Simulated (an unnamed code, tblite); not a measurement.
Sr2ZnMoO6: GFN1-xTB, run from Python

These are simulated results from tblite 0.8.0, not measurements. The cell began as a measured structure and was relaxed with r2SCAN in plane waves (unnamed code). All runs are without spin polarisation.

The symmetry is Fm-3m (No. 225, cubic); conventional cell a = 7.927 Å, 12.45 Å³ an atom. Sr has 12 O at 2.80 Å; Zn has 6 O at 2.06 Å; Mo has 6 O at 1.91 Å; O has 1 Mo at 1.91 Å and 1 Zn at 2.06 Å and 4 Sr at 2.80 Å.

tblite solves periodic systems at the zone centre alone, so the script builds a cluster of 1×1×1 conventional cells (40 atoms), which folds in a coarse mesh of k points.

Input script:

```python
import json
from ase import Atoms
from ase.build import make_supercell
from ase.units import Bohr, GPa, Hartree
from tblite.interface import Calculator

atoms = Atoms(['Sr', 'Sr', 'Zn', 'Mo', 'O', 'O', 'O', 'O', 'O', 'O'],
              cell=[[0.0, 3.96365661, 3.96365661], [3.96365661, 0.0, 3.96365661], [3.96365661, 3.96365661, 0.0]],
              scaled_positions=[[0.25, 0.25, 0.25], [0.75, 0.75, 0.75], [0.5, 0.5, 0.5], [0.0, 0.0, 0.0], [0.75936017, 0.24063983, 0.24063983], [0.24063983, 0.75936017, 0.24063983], [0.24063983, 0.75936017, 0.75936017], [0.75936017, 0.24063983, 0.75936017], [0.24063983, 0.24063983, 0.75936017], [0.75936017, 0.75936017, 0.24063983]],
              pbc=True)
cluster = make_supercell(atoms, [[-1, 1, 1], [1, -1, 1], [1, 1, -1]])
calc = Calculator('GFN1-xTB', cluster.numbers, cluster.positions / Bohr, lattice=cluster.cell[:] / Bohr, periodic=cluster.pbc)
calc.set('temperature', 0.02 / Hartree)
calc.set('max-iter', 150)
res = calc.singlepoint()
levels = res.get('orbital-energies') * Hartree
nv = round(res.get('orbital-occupations').sum() / 2)
cells = len(cluster) // len(atoms)
out = {'energy_per_cell': res.get('energy') * Hartree / cells, 'homo': levels[nv - 1], 'lumo': levels[nv],
       'stress': (-res.get('virial') * Hartree / cluster.get_volume() / GPa).tolist(), 'charges': res.get('charges')[:len(atoms)].tolist(), 'electrons': 2 * nv / cells}
json.dump(out, open('results.json', 'w'))
for key, value in out.items():
    print(key, value)
```

Command: `python run.py`.

Output:

```
------------------------------------------------------------
  cycle        total energy    energy error   density error
------------------------------------------------------------
      1     -82.18961071910  -8.2121167E+01   1.4615101E+00
      2      5805.916377120   5.8881060E+03   3.8915353E+00
      3      4374.331131411  -1.4315852E+03   2.9488959E+00
      4      904.9101192842  -3.4694210E+03   1.4802874E+00
      5      277.7407763794  -6.2716934E+02   8.3328890E-01
      6      1749.517346597   1.4717766E+03   1.7455761E+00
      7     -83.73819917694  -1.8332555E+03   6.7685423E-01
      8     -104.7256022080  -2.0987403E+01   6.2931925E-01
      9     -50.06973035983   5.4655872E+01   6.7763395E-01
     10     -51.90186441093  -1.8321341E+00   6.7544922E-01
     11      3.568605239883   5.5470470E+01   4.3207461E-01
     12     -13.39470152096  -1.6963307E+01   4.1884294E-01
     13     -59.18359384137  -4.5788892E+01   2.7073023E-01
     14     -116.3156449039  -5.7132051E+01   1.7881076E-01
     15     -134.2840234896  -1.7968379E+01   1.5281450E-01
     16     -134.3323785513  -4.8355062E-02   1.3827539E-01
     17     -109.1768947198   2.5155484E+01   1.2611063E-01
     18     -129.5208820461  -2.0343987E+01   5.8456239E-02
     19     -133.1022245320  -3.5813425E+00   3.1472851E-02
     20     -133.8906493397  -7.8842481E-01   2.1214297E-02
     21     -134.3950882130  -5.0443887E-01   1.3956657E-02
     22     -134.3849311521   1.0157061E-02   7.5339926E-03
     23     -134.3895466915  -4.6155395E-03   6.8819750E-03
     24     -134.3895973327  -5.0641140E-05   7.1258679E-03
     25     -134.4215232120  -3.1925879E-02   1.5543901E-03
     26     -134.4218473170  -3.2410501E-04   3.6560744E-04
     27     -134.4218671726  -1.9855551E-05   1.0795583E-04
     28     -134.4218779511  -1.0778503E-05   4.0345783E-05
     29     -134.4218782185  -2.6745627E-07   2.2226744E-05
     30     -134.4218788240  -6.0546401E-07   1.1707540E-05
------------------------------------------------------------

energy_per_cell -914.4514087000714
homo 171.6451317429495
lumo 177.784561530614
stress [[-69.58570200588083, -0.024254823914909126, -0.02425482390584133], [-0.024254823914908425, -69.58570200587859, -0.024254823905832248], [-0.02425482390584148, -0.02425482390583197, -69.58570200587937]]
charges [1.6567230738576104, 1.6567250924629724, 1.2062824509957744, 2.760865230539625, -1.213825231778742, -1.2138252317785683, -1.213862268574315, -1.213862268574035, -1.2138252317818277, -1.2138622685716238]
electrons 48.0
```

The cycle table is in hartree for the whole cluster, and the lines after it are in eV (the energy for one cell). The printed stress is in GPa and positive in compression, and the pressure is its mean diagonal.

GFN1-xTB gives a gap of 6.14 eV. On the same cell, plane-wave PBE (unnamed code, 6×6×6 k points and the special points) gives a gap of 2.10 eV and r2SCAN a gap of 2.38 eV; on shared hosts these took about 8.5 and 19 core-seconds on the 10-atom cell. Semilocal gaps usually lie below measured ones. xTB was fitted to molecules, so gaps, charges and pressures of solids can be far off, and the gap also depends on the size of the cluster.

The same script was run on cells scaled at fixed shape and fractional coordinates:

```json
{"volume (Å³/atom)": "10.96", "energy (meV/atom)": "-727.2", "pressure (GPa, positive in compression)": "-87.50", "gap (eV)": "7.69"}
{"volume (Å³/atom)": "11.71", "energy (meV/atom)": "-342.8", "pressure (GPa, positive in compression)": "-77.68", "gap (eV)": "6.88"}
{"volume (Å³/atom)": "12.45", "energy (meV/atom)": "0.0", "pressure (GPa, positive in compression)": "-69.59", "gap (eV)": "6.14"}
{"volume (Å³/atom)": "13.20", "energy (meV/atom)": "308.4", "pressure (GPa, positive in compression)": "-62.88", "gap (eV)": "5.44"}
{"volume (Å³/atom)": "13.95", "energy (meV/atom)": "588.3", "pressure (GPa, positive in compression)": "-57.30", "gap (eV)": "4.84"}
```

The minimum lies beyond the smallest of these volumes.

xTB was fitted mostly to molecules, and a small cluster samples few k points, so gaps, pressures and kinks along a curve can be far from a solid's.

Spin-orbit coupling is left out.
